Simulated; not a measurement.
# C₉H₂₀: single points with varied inputs, part 2 of 2

Gaussian basis; the settings change from run to run. The steps go on from the part before.

## (9) r2SCAN/x2c-TZVPPall

This run has coordinates scaled by 1.05, a point charge of 1.00 e beside it, D3(BJ) with three-body dispersion.

File in.yaml:

```yaml
crystal:
  periodic: [false, false, false]
  atoms:
    - {symbol: C, position_ang: [0.331472, -1.035534, -2.236112]}
    - {symbol: C, position_ang: [-0.119673, -1.318655, -0.725172]}
    - {symbol: C, position_ang: [-1.232349, -2.468608, -0.707959]}
    - {symbol: C, position_ang: [-0.645119, -0.012121, 0.086885]}
    - {symbol: C, position_ang: [-1.496737, 0.961379, -0.856377]}
    - {symbol: C, position_ang: [0.508296, 0.755337, 0.948724]}
    - {symbol: C, position_ang: [-0.107004, 2.071544, 1.631614]}
    - {symbol: C, position_ang: [1.769583, 1.185970, 0.058032]}
    - {symbol: C, position_ang: [1.014637, -0.204867, 2.131749]}
    - {symbol: H, position_ang: [1.100159, -0.191110, -2.319208]}
    - {symbol: H, position_ang: [-0.565248, -0.757003, -2.895906]}
    - {symbol: H, position_ang: [0.802941, -1.980214, -2.686596]}
    - {symbol: H, position_ang: [0.797989, -1.732114, -0.169957]}
    - {symbol: H, position_ang: [-2.205154, -2.108911, -1.203503]}
    - {symbol: H, position_ang: [-1.484968, -2.789108, 0.364589]}
    - {symbol: H, position_ang: [-0.878803, -3.397937, -1.281830]}
    - {symbol: H, position_ang: [-1.376901, -0.410394, 0.884939]}
    - {symbol: H, position_ang: [-2.256274, 0.363604, -1.474567]}
    - {symbol: H, position_ang: [-2.090254, 1.726261, -0.245439]}
    - {symbol: H, position_ang: [-0.835721, 1.539232, -1.595242]}
    - {symbol: H, position_ang: [0.649663, 2.525704, 2.366029]}
    - {symbol: H, position_ang: [-0.363567, 2.877931, 0.858382]}
    - {symbol: H, position_ang: [-1.062275, 1.826308, 2.221217]}
    - {symbol: H, position_ang: [2.328537, 0.274749, -0.356988]}
    - {symbol: H, position_ang: [2.514021, 1.784143, 0.696001]}
    - {symbol: H, position_ang: [1.462116, 1.851623, -0.824767]}
    - {symbol: H, position_ang: [1.807275, 0.329056, 2.768117]}
    - {symbol: H, position_ang: [1.488039, -1.172310, 1.738732]}
    - {symbol: H, position_ang: [0.145306, -0.493965, 2.824612]}
basis:
  gaussian: {orbitals: x2c-TZVPPall, point_charges: [{charge: 1.00, position_ang: [6.038, -0.190, 0.660]}]}
hamiltonian: {xc: {name: r2SCAN}, dispersion: d3bjatm}
output: {forces: true}
```

Run with:

```bash
dft run in.yaml --threads 5 --pin off --events-out ev --progress --plain --max-ram 66560MiB --backend cuda --devices 0, --max-vram 37GiB
```

What it wrote, cut to the lines that bear on the results:

```text
Functional definition: r2SCAN
  name "r2SCAN"
  cite "Furness, Kaplan, Ning, Perdew & Sun, J. Phys. Chem. Lett. 11, 8208 (2020) doi:10.1021/acs.jpclett.0c02405"
  cite "Furness, Kaplan, Ning, Perdew & Sun, J. Phys. Chem. Lett. 11, 9248 (2020) doi:10.1021/acs.jpclett.0c03077"
  parent r2scan
[...]
2800 factors; their error is unknown
[...]
mean field -9659.97098129 eV, -354.9973857989 hartree, gradient 3.6e-5 eV, S^2 0.000000; 0 other end points of the search recorded, 0 dependent functions left out
[...]
reference -9659.97099877 eV, -354.9973864413 hartree; 37, 37 occupied and 522, 522 virtual orbitals, 2800 factors
Total energy: -9660.21136627 eV, -355.0062197841 hartree
Relativity: scalar
Atom 0 at     0.331472    -1.035534    -2.236112 Å, force    -0.075058    -0.030582    -0.096175 eV/Å
[...]
Atom 19 at    -0.835721     1.539232    -1.595242 Å, force    -0.873385    -0.825861     1.032684 eV/Å
Atom 20 at     0.649663     2.525704     2.366029 Å, force    -1.014226    -0.660391    -1.008112 eV/Å
Atom 21 at    -0.363567     2.877931     0.858382 Å, force     0.372485    -1.185762     1.036718 eV/Å
Atom 22 at    -1.062275     1.826308     2.221217 Å, force     1.365976     0.278341    -0.868726 eV/Å
Atom 23 at     2.328537     0.274749    -0.356988 Å, force    -0.841461     1.075200     0.491208 eV/Å
Atom 24 at     2.514021     1.784143     0.696001 Å, force    -1.045308    -0.706334    -0.747039 eV/Å
Atom 25 at     1.462116     1.851623    -0.824767 Å, force     0.418749    -0.967384     1.247575 eV/Å
Atom 26 at     1.807275     0.329056     2.768117 Å, force    -1.100468    -0.633263    -0.839335 eV/Å
Atom 27 at     1.488039    -1.172310     1.738732 Å, force    -0.702838     1.286550     0.459389 eV/Å
Atom 28 at     0.145306    -0.493965     2.824612 Å, force     1.234817     0.429712    -1.008084 eV/Å
Dipole moment:    -0.443891     0.016681    -0.024837 e Å
```

It took 9.5 s on 1 × H100 (card shared with other runs) with 5 threads of AMD EPYC 7R13, shared host; peak host memory 1.2 GiB.

Largest force 1.651 eV/Å, dipole 2.14 D.

## (10) PBE0-DH/cc-pVTZ-DK

This run has charge +1, multiplicity 2, density fitting with cc-pVTZ-jkfit, a point charge of 1.00 e beside it.

File in.yaml:

```yaml
crystal:
  periodic: [false, false, false]
  atoms:
    - {symbol: C, position_ang: [0.315688, -0.986223, -2.129631]}
    - {symbol: C, position_ang: [-0.113974, -1.255861, -0.690640]}
    - {symbol: C, position_ang: [-1.173666, -2.351056, -0.674247]}
    - {symbol: C, position_ang: [-0.614399, -0.011544, 0.082748]}
    - {symbol: C, position_ang: [-1.425463, 0.915599, -0.815597]}
    - {symbol: C, position_ang: [0.484092, 0.719368, 0.903547]}
    - {symbol: C, position_ang: [-0.101908, 1.972899, 1.553918]}
    - {symbol: C, position_ang: [1.685317, 1.129495, 0.055269]}
    - {symbol: C, position_ang: [0.966321, -0.195112, 2.030237]}
    - {symbol: H, position_ang: [1.047771, -0.182009, -2.208770]}
    - {symbol: H, position_ang: [-0.538332, -0.720955, -2.758006]}
    - {symbol: H, position_ang: [0.764706, -1.885918, -2.558663]}
    - {symbol: H, position_ang: [0.759990, -1.649632, -0.161863]}
    - {symbol: H, position_ang: [-2.100147, -2.008487, -1.146193]}
    - {symbol: H, position_ang: [-1.414255, -2.656293, 0.347227]}
    - {symbol: H, position_ang: [-0.836956, -3.236131, -1.220791]}
    - {symbol: H, position_ang: [-1.311334, -0.390851, 0.842799]}
    - {symbol: H, position_ang: [-2.148832, 0.346289, -1.404349]}
    - {symbol: H, position_ang: [-1.990718, 1.644058, -0.233751]}
    - {symbol: H, position_ang: [-0.795925, 1.465935, -1.519278]}
    - {symbol: H, position_ang: [0.618726, 2.405432, 2.253361]}
    - {symbol: H, position_ang: [-0.346254, 2.740887, 0.817507]}
    - {symbol: H, position_ang: [-1.011690, 1.739341, 2.115445]}
    - {symbol: H, position_ang: [2.217654, 0.261666, -0.339988]}
    - {symbol: H, position_ang: [2.394306, 1.699184, 0.662858]}
    - {symbol: H, position_ang: [1.392492, 1.763450, -0.785492]}
    - {symbol: H, position_ang: [1.721214, 0.313386, 2.636302]}
    - {symbol: H, position_ang: [1.417180, -1.116486, 1.655935]}
    - {symbol: H, position_ang: [0.138386, -0.470443, 2.690107]}
basis:
  gaussian: {orbitals: cc-pVTZ-DK, fitting: {mean_field: cc-pVTZ-jkfit}, point_charges: [{charge: 1.00, position_ang: [6.668, -0.637, 0.573]}]}
total_charge: 1
magnetization: {spin_polarized: true, initial_magnetization: 1}
hamiltonian: {xc: {name: PBE0-DH}}
output: {forces: true}
```

Same command.

What it wrote, cut to the lines that bear on the results:

```text
Functional definition: PBE0-DH
  name "PBE0-DH"
  cite "Brémond & Adamo, J. Chem. Phys. 135, 024106 (2011) doi:10.1063/1.3604569"
  cite "Perdew, Burke & Ernzerhof, Phys. Rev. Lett. 77, 3865 (1996) doi:10.1103/PhysRevLett.77.3865"
[...]
1311 factors; integrals over basis functions are off by at most 6.8e-1 eV
[...]
mean field -9637.22667313 eV, -354.1615478906 hartree, gradient 2.6e-6 eV, S^2 0.756591; 7 other end points of the search recorded, 0 dependent functions left out
9 core orbitals not correlated: weight in the atoms' cores, before any rotation towards them, 1.000 or more for the frozen orbitals, at most 0.000 for the correlated occupied ones
reference -9637.22669871 eV, -354.1615488309 hartree; 28, 27 occupied and 513, 514 virtual orbitals, 1311 factors
second order -53.32973021 eV of doubles, -0.00000000 eV of singles
[...]
Atom 19 at    -0.795925     1.465935    -1.519278 Å, force    -0.033084    -0.240800     0.000179 eV/Å
Atom 20 at     0.618726     2.405432     2.253361 Å, force     0.206895    -0.491296    -0.131757 eV/Å
Atom 21 at    -0.346254     2.740887     0.817507 Å, force     0.042537    -0.231249     0.010146 eV/Å
Atom 22 at    -1.011690     1.739341     2.115445 Å, force     0.189621     0.096400    -0.066624 eV/Å
Atom 23 at     2.217654     0.261666    -0.339988 Å, force    -0.027580     0.058691     0.055587 eV/Å
Atom 24 at     2.394306     1.699184     0.662858 Å, force    -0.189103    -0.070724     0.040961 eV/Å
Atom 25 at     1.392492     1.763450    -0.785492 Å, force     0.094511    -0.068328     0.154765 eV/Å
Atom 26 at     1.721214     0.313386     2.636302 Å, force    -0.120847    -0.038422    -0.117765 eV/Å
Atom 27 at     1.417180    -1.116486     1.655935 Å, force    -0.011389     0.125386     0.045572 eV/Å
Atom 28 at     0.138386    -0.470443     2.690107 Å, force     0.178427     0.062314    -0.080114 eV/Å
Dipole moment:    -0.413078    -0.042400    -0.013276 e Å
```

Wall time 29 s (1 × H100 (card shared with other runs) with 5 threads of AMD EPYC 7R13, shared host); peak host memory 3.2 GiB.

Largest force 4.526 eV/Å, ⟨S²⟩ 0.757.

## (11) All runs side by side

```
              level  charge  multiplicity               geometry  functions  energy (eV)   time
PBE0-DH/aug-cc-pVDZ       0             1                relaxed        387    -9649.347   11 s
        BLYP/STO-3G       0             1                relaxed         65    -9537.361  2.2 s
   r2SCAN/def2-TZVP       0             1                relaxed        399    -9657.683   13 s
 B2GP-PLYP/def2-SVP      -1             2                relaxed        226    -9635.839   78 s
     B2PLYP/cc-pVDZ       0             3                 shaken        226    -9634.471   77 s
    B97/aug-pcseg-2       0             1                relaxed        874    -9660.387   18 s
 wB97M-V/def2-TZVPP       0             1                relaxed        559    -9658.147   14 s
r2SCAN/x2c-TZVPPall       0             1   scaled, point charge        559    -9660.211  9.5 s
 PBE0-DH/cc-pVTZ-DK       1             2  relaxed, point charge        550    -9643.893   29 s
```

## (12) What came out

What follows sums up all 2 parts.

| quantity | value |
| --- | --- |
| runs | 9 |
| quickest | BLYP/STO-3G, 2.2 s |
| slowest | B2GP-PLYP/def2-SVP, 78 s |
| spread of total energies, same state and geometry | 123.0 eV |
| dipole, same state and geometry | 0.08 to 0.10 D |

B2GP-PLYP/def2-SVP took 36 times as long as BLYP/STO-3G. The jobs differ in tasks and options as well as level. The totals spread over 123 eV; they can't be compared across methods or bases. At the PBE0-D4/def2-TZVP geometry and in the same state, the sound runs without point charges leave forces up to 1.23 eV/Å (BLYP/STO-3G).
